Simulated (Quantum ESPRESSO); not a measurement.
# SiTe6 (Pm-3m) in Quantum ESPRESSO: projected density of states with optB88-vdW

Aim: the projected density of states of SiTe6 with optB88-vdW.

All numbers are computed with Quantum ESPRESSO 7.5; they aren't measurements. Logs are shortened: lines on timing, memory, paths and dates and some standing lists are left out, and cuts for length are marked.

## (1) The crystal as given

It takes space group Pm-3m (No. 221, cubic). Conventional cell: a = 5.940 Å, b = 5.940 Å, c = 5.940 Å, α = 90.00°, β = 90.00°, γ = 90.00°. Around Si (site symmetry m-3m) lie 24 Te at 4.38 Å. Te (site symmetry 4mm) has 5 Te at 2.46 Å as nearest neighbours.

The cell was built by a generator and needn't be a form met in nature.

## (2) Projected density of states, optB88-vdW

pw.in

```
&CONTROL
  calculation = 'scf'
  prefix = 'pwscf'
  outdir = './tmp'
  pseudo_dir = './pseudo'
  tprnfor = .true.
  tstress = .true.
  disk_io = 'low'
/
&SYSTEM
  ibrav = 0
  A = 5.94027661
  nat = 7
  ntyp = 2
  ecutwfc = 45
  ecutrho = 360
  nbnd = 28
  input_dft = 'vdw-df-obk8'
  occupations = 'smearing'
  smearing = 'mv'
  degauss = 0.00367493
/
&ELECTRONS
  conv_thr = 1.4d-09
  electron_maxstep = 120
  mixing_beta = 0.5
/
ATOMIC_SPECIES
Si    28.0850 si_pbesol_v1.uspp.F.UPF
Te   127.6000 te_pbesol_v1.uspp.F.UPF
CELL_PARAMETERS alat
   1.0000000000    0.0000000000    0.0000000000
   0.0000000000    1.0000000000    0.0000000000
   0.0000000000    0.0000000000    1.0000000000
ATOMIC_POSITIONS alat
Si     0.0000000000    0.0000000000    0.0000000000
Te     0.2070000000    0.5000000000    0.5000000000
Te     0.5000000000    0.2070000000    0.5000000000
Te     0.7930000000    0.5000000000    0.5000000000
Te     0.5000000000    0.7930000000    0.5000000000
Te     0.5000000000    0.5000000000    0.2070000000
Te     0.5000000000    0.5000000000    0.7930000000
K_POINTS automatic
5 5 5 0 0 0
```

nscf.in

```
&CONTROL
  calculation = 'nscf'
  prefix = 'pwscf'
  outdir = './tmp'
  pseudo_dir = './pseudo'
  disk_io = 'low'
/
&SYSTEM
  ibrav = 0
  A = 5.94027661
  nat = 7
  ntyp = 2
  ecutwfc = 45
  ecutrho = 360
  nbnd = 28
  input_dft = 'vdw-df-obk8'
  occupations = 'tetrahedra_opt'
/
&ELECTRONS
  conv_thr = 1d-08
  electron_maxstep = 120
  mixing_beta = 0.5
/
ATOMIC_SPECIES
Si    28.0850 si_pbesol_v1.uspp.F.UPF
Te   127.6000 te_pbesol_v1.uspp.F.UPF
CELL_PARAMETERS alat
   1.0000000000    0.0000000000    0.0000000000
   0.0000000000    1.0000000000    0.0000000000
   0.0000000000    0.0000000000    1.0000000000
ATOMIC_POSITIONS alat
Si     0.0000000000    0.0000000000    0.0000000000
Te     0.2070000000    0.5000000000    0.5000000000
Te     0.5000000000    0.2070000000    0.5000000000
Te     0.7930000000    0.5000000000    0.5000000000
Te     0.5000000000    0.7930000000    0.5000000000
Te     0.5000000000    0.5000000000    0.2070000000
Te     0.5000000000    0.5000000000    0.7930000000
K_POINTS automatic
8 8 8 0 0 0
```

projwfc.in

```
&PROJWFC
  prefix = 'pwscf'
  outdir = './tmp'
  filpdos = 'p'
  Emin = -8
  Emax = 17
  DeltaE = 0.05
/
```

Potentials or basis: GBRV 1.5 PBEsol.

Command:

```console
OMP_NUM_THREADS=1 pw.x -in pw.in > pw.out
OMP_NUM_THREADS=1 pw.x -in nscf.in > nscf.out
OMP_NUM_THREADS=1 projwfc.x -in projwfc.in > projwfc.out
```

pw.out:

```text
This program is part of the open-source Quantum ESPRESSO suite
     for quantum simulation of materials; please cite
         "P. Giannozzi et al., J. Phys.:Condens. Matter 21 395502 (2009);
         "P. Giannozzi et al., J. Phys.:Condens. Matter 29 465901 (2017);
         "P. Giannozzi et al., J. Chem. Phys. 152 154105 (2020);
     in publications or presentations arising from this work. More details at

     IMPORTANT: XC functional enforced from input :
     Exchange-correlation= VDW-DF-OBK8
                           (   1   4  23   0   1   0   0)
     Any further DFT definition will be discarded
     Please, verify this is what you really want

     Message from routine setup:
     using ibrav=0 with symmetry is DISCOURAGED, use correct ibrav instead

     G-vector sticks info
     --------------------
     sticks:   dense  smooth     PW     G-vecs:    dense   smooth      PW
     Sum        3593    1789    505               163083    57747    8409

     Using Slab Decomposition

     bravais-lattice index     =            0
     lattice parameter (alat)  =      11.2255  a.u.
     unit-cell volume          =    1414.5445 (a.u.)^3
     number of atoms/cell      =            7
     number of atomic types    =            2
     number of electrons       =        40.00
     number of Kohn-Sham states=           28
     kinetic-energy cutoff     =      45.0000  Ry
     charge density cutoff     =     360.0000  Ry
     scf convergence threshold =      1.4E-09
     mixing beta               =       0.5000
     number of iterations used =            8  plain     mixing
     Exchange-correlation= VDW-DF-OBK8
                           (   1   4  23   0   1   0   0)

     celldm(1)=  11.225496  celldm(2)=   0.000000  celldm(3)=   0.000000
     celldm(4)=   0.000000  celldm(5)=   0.000000  celldm(6)=   0.000000

     crystal axes: (cart. coord. in units of alat)
               a(1) = (   1.000000   0.000000   0.000000 )
               a(2) = (   0.000000   1.000000   0.000000 )
               a(3) = (   0.000000   0.000000   1.000000 )

     reciprocal axes: (cart. coord. in units 2 pi/alat)
               b(1) = (  1.000000  0.000000  0.000000 )
               b(2) = (  0.000000  1.000000  0.000000 )
               b(3) = (  0.000000  0.000000  1.000000 )

     PseudoPot. # 1 for Si read from file:
[... 69 lines left out ...]
     %                                                                      %
     %   T. Thonhauser et al., PRL 115, 136402 (2015).                      %
     %   T. Thonhauser et al., PRB 76, 125112 (2007).                       %
     %   K. Berland et al., Rep. Prog. Phys. 78, 066501 (2015).             %
     %   D.C. Langreth et al., J. Phys.: Condens. Matter 21, 084203 (2009). %
     %                                                                      %
     % If you are calculating stress with vdW-DF, please also cite:         %
     %                                                                      %
     %   R. Sabatini et al., J. Phys.: Condens. Matter 24, 424209 (2012).   %
     %                                                                      %
     %%%%%%%%%%%%%%%%%%%%%%%%%%%%%%%%%%%%%%%%%%%%%%%%%%%%%%%%%%%%%%%%%%%%%%%%

     %%%%%%%%%%%%%%%%%%%%%%%%%%%%%%%%%%%%%%%%%%%%%%%%%%%%%%%%%%%%%%%%%%%%%%%%
     %                                                                      %
     %  vdW-DF NEWS:                                                        %
     %                                                                      %
     %  * vdW-DF3 is now available. DOI: 10.1021/acs.jctc.0c00471           %
     %    use with input_dft = 'vdW-DF3-opt1' or 'vdW-DF3-opt2'             %
     %                                                                      %
     %  * Unscreened and range-separated hybrid vdW-DF-cx functionals       %
     %    DOI: 10.1063/1.4986522 and 10.1088/1361-648X/ac2ad2               %
     %    use with input_dft = 'vdW-DF-cx0'    and 'vdW-DF-ahcx'            %
     %  * Unscreened and range-separated hybrid vdW-DF2-b86r functionals    %
     %    DOI: 10.1063/1.4986522 and DOI: 10.1103/PhysRevX.12.041003        %
     %    use with input_dft = 'vdW-DF2-br0' and 'vdW-DF2-ahbr'             %
     %                                                                      %
     %%%%%%%%%%%%%%%%%%%%%%%%%%%%%%%%%%%%%%%%%%%%%%%%%%%%%%%%%%%%%%%%%%%%%%%%

     Starting wfcs are   28 randomized atomic wfcs

     Self-consistent Calculation

     iteration #  1     ecut=    45.00 Ry     beta= 0.50
     Davidson diagonalization with overlap
     ethr =  1.00E-02,  avg # of iterations =  5.0

     Threshold (ethr) on eigenvalues was too large:
     Diagonalizing with lowered threshold

     Davidson diagonalization with overlap
     ethr =  6.58E-04,  avg # of iterations =  3.7

     total energy              =    -167.71545198 Ry
     estimated scf accuracy    <       0.24450935 Ry
[... 26 lines left out ...]
     total energy              =    -167.85357972 Ry
     estimated scf accuracy    <       0.00042930 Ry

     iteration #  6     ecut=    45.00 Ry     beta= 0.50
     Davidson diagonalization with overlap
     c_bands:  1 eigenvalues not converged
     ethr =  1.07E-06,  avg # of iterations =  9.8

     total energy              =    -167.85352584 Ry
     estimated scf accuracy    <       0.00049298 Ry

     iteration #  7     ecut=    45.00 Ry     beta= 0.50
     Davidson diagonalization with overlap
     ethr =  1.07E-06,  avg # of iterations =  2.2
[... 39 lines left out ...]
     iteration # 13     ecut=    45.00 Ry     beta= 0.50
     Davidson diagonalization with overlap
     ethr =  5.26E-11,  avg # of iterations =  3.2

     End of self-consistent calculation

          k = 0.0000 0.0000 0.0000 (  7123 PWs)   bands (ev):

   -13.7628  -7.4539  -7.4539  -7.4539  -6.0030  -6.0030  -3.9399   0.2634
     0.2634   0.2634   0.8630   3.7697   3.7697   3.7697   4.4650   4.4650
     4.4650   7.1674   7.1674   7.1674   7.1817   7.1817   8.7184   8.7184
     8.7184   9.2668  10.6653  10.6653
[... 59 lines left out ...]
   -13.4553  -8.6943  -8.6943  -8.6614  -2.4215  -2.4215  -1.5671  -0.8545
    -0.8477  -0.8477   0.3661   0.3661   0.8768   2.7822   5.5735   5.8091
     5.8091   6.6691   6.6691   6.7722   7.5417   7.5417   7.8513   8.6581
     8.9794   8.9794   9.9005  11.6982

     the Fermi energy is     7.2405 ev

!    total energy              =    -167.85364895 Ry
     estimated scf accuracy    <          1.2E-09 Ry
     smearing contrib. (-TS)   =      -0.00017628 Ry
     internal energy E=F+TS    =    -167.85347267 Ry

     The total energy is F=E-TS. E is the sum of the following terms:
     one-electron contribution =     -20.07280345 Ry
     hartree contribution      =      28.67150013 Ry
     xc contribution           =     -94.46325938 Ry
     ewald contribution        =     -81.98890997 Ry

     convergence has been achieved in  13 iterations

     Forces acting on atoms (cartesian axes, Ry/au):

     atom    1 type  1   force =     0.00000000    0.00000000    0.00000000
     atom    2 type  2   force =    -0.56554206    0.00000000   -0.00000000
     atom    3 type  2   force =     0.00000000   -0.56554206    0.00000000
     atom    4 type  2   force =     0.56554206    0.00000000   -0.00000000
     atom    5 type  2   force =     0.00000000    0.56554206    0.00000000
     atom    6 type  2   force =     0.00000000    0.00000000   -0.56554206
     atom    7 type  2   force =     0.00000000    0.00000000    0.56554206

     Total force =     1.385289     Total SCF correction =     0.000081

     Computing stress (Cartesian axis) and pressure

          total   stress  (Ry/bohr**3)                   (kbar)     P=      680.62
   0.00462678   0.00000000   0.00000000          680.62        0.00        0.00
   0.00000000   0.00462678   0.00000000            0.00      680.62        0.00
   0.00000000   0.00000000   0.00462678            0.00        0.00      680.62

=------------------------------------------------------------------------------=
   JOB DONE.
=------------------------------------------------------------------------------=
```

nscf.out:

```text
This program is part of the open-source Quantum ESPRESSO suite
     for quantum simulation of materials; please cite
         "P. Giannozzi et al., J. Phys.:Condens. Matter 21 395502 (2009);
         "P. Giannozzi et al., J. Phys.:Condens. Matter 29 465901 (2017);
         "P. Giannozzi et al., J. Chem. Phys. 152 154105 (2020);
     in publications or presentations arising from this work. More details at
[... 417 lines left out ...]
     6.3010   6.9398   6.9398   6.9398   7.2467   7.2467   7.2467   8.4976
     8.4976   8.4976   9.5207  11.6378

     the Fermi energy is     7.2361 ev
     (compare with:     7.2405 eV, computed in scf)

=------------------------------------------------------------------------------=
   JOB DONE.
=------------------------------------------------------------------------------=
```

projwfc.out:

```text
This program is part of the open-source Quantum ESPRESSO suite
     for quantum simulation of materials; please cite
         "P. Giannozzi et al., J. Phys.:Condens. Matter 21 395502 (2009);
         "P. Giannozzi et al., J. Phys.:Condens. Matter 29 465901 (2017);
         "P. Giannozzi et al., J. Chem. Phys. 152 154105 (2020);
[... 108 lines left out ...]
     Atom #   7: total charge =   5.7404, s =  1.8268,
     Atom #   7: total charge =   5.7404, p =  3.9136, pz=  1.1659, px=  1.3738, py=  1.3738,
     Spilling Parameter:   0.0246

=------------------------------------------------------------------------------=
   JOB DONE.
=------------------------------------------------------------------------------=
```

Run time: 5.4 min. Hardware: 1 thread of Intel Xeon 6975P-C (Granite Rapids), shared host; peak memory 0.65 GiB.

Results:

- Free energy: -2283.7652 eV
- Pressure: 68.1 GPa
- Largest force: 14.541 eV/Å
- Band gap on the k mesh: none (metal or under the smearing width)

Forces on the atoms (eV/Å):
```
Si    0.000   0.000   0.000
Te  -14.541   0.000   0.000
Te    0.000 -14.541   0.000
Te   14.541   0.000   0.000
Te    0.000  14.541   0.000
Te    0.000   0.000 -14.541
Te    0.000   0.000  14.541
```

States per cell in windows of 0.5 eV (zero at the Fermi level; states under -8 eV left out):
```tsv
from (eV)	total	Si#1 p wfc2	Te#2 p wfc2	Te#3 p wfc2	Te#4 p wfc2	Te#5 p wfc2	Te#6 p wfc2
-8.0	3.31	0.01	0.52	0.52	0.52	0.52	0.52
-7.5	2.19	0.00	0.32	0.32	0.32	0.32	0.32
-7.0	0.63	0.00	0.03	0.03	0.03	0.03	0.03
-6.5	1.87	0.00	0.05	0.05	0.05	0.05	0.05
-6.0	0.44	0.00	0.03	0.03	0.03	0.03	0.03
-5.5	0.38	0.00	0.03	0.03	0.03	0.03	0.03
-5.0	0.40	0.00	0.03	0.03	0.03	0.03	0.03
-4.5	0.49	0.00	0.04	0.04	0.04	0.04	0.04
-4.0	0.69	0.00	0.08	0.08	0.08	0.08	0.08
-3.5	2.69	0.05	0.38	0.38	0.38	0.38	0.38
-3.0	1.70	0.04	0.24	0.24	0.24	0.24	0.24
-2.5	1.98	0.04	0.26	0.26	0.26	0.26	0.26
-2.0	2.15	0.20	0.26	0.26	0.26	0.26	0.26
-1.5	1.64	0.19	0.20	0.20	0.20	0.20	0.20
-1.0	1.22	0.31	0.12	0.12	0.12	0.12	0.12
-0.5	3.06	1.74	0.16	0.16	0.16	0.16	0.16
0.0	2.29	1.25	0.13	0.13	0.13	0.13	0.13
0.5	3.14	1.32	0.23	0.23	0.23	0.23	0.23
1.0	1.81	0.29	0.19	0.19	0.19	0.19	0.19
1.5	1.75	0.20	0.20	0.20	0.20	0.20	0.20
2.0	1.39	0.06	0.17	0.17	0.17	0.17	0.17
2.5	1.70	0.03	0.15	0.15	0.15	0.15	0.15
3.0	2.22	0.09	0.10	0.10	0.10	0.10	0.10
3.5	1.25	0.02	0.12	0.12	0.12	0.12	0.12
```

Caveat: the potentials were made for another functional, which shifts forces and pressure; the pressure on the cell as given is tens of GPa.

## (3) The reference run

An earlier run on the cell as given: functional PBE; potentials or basis SSSP 1.3 efficiency PBE; cutoff 748 eV; density cutoff 5987 eV; k mesh 5 × 5 × 5; occupations fermi-dirac, width 0.05 eV; no spin polarisation.

* Pressure: 67.4 GPa
* Largest force: 14.467 eV/Å
* Band gap on the k mesh: none (metal or under the smearing width)
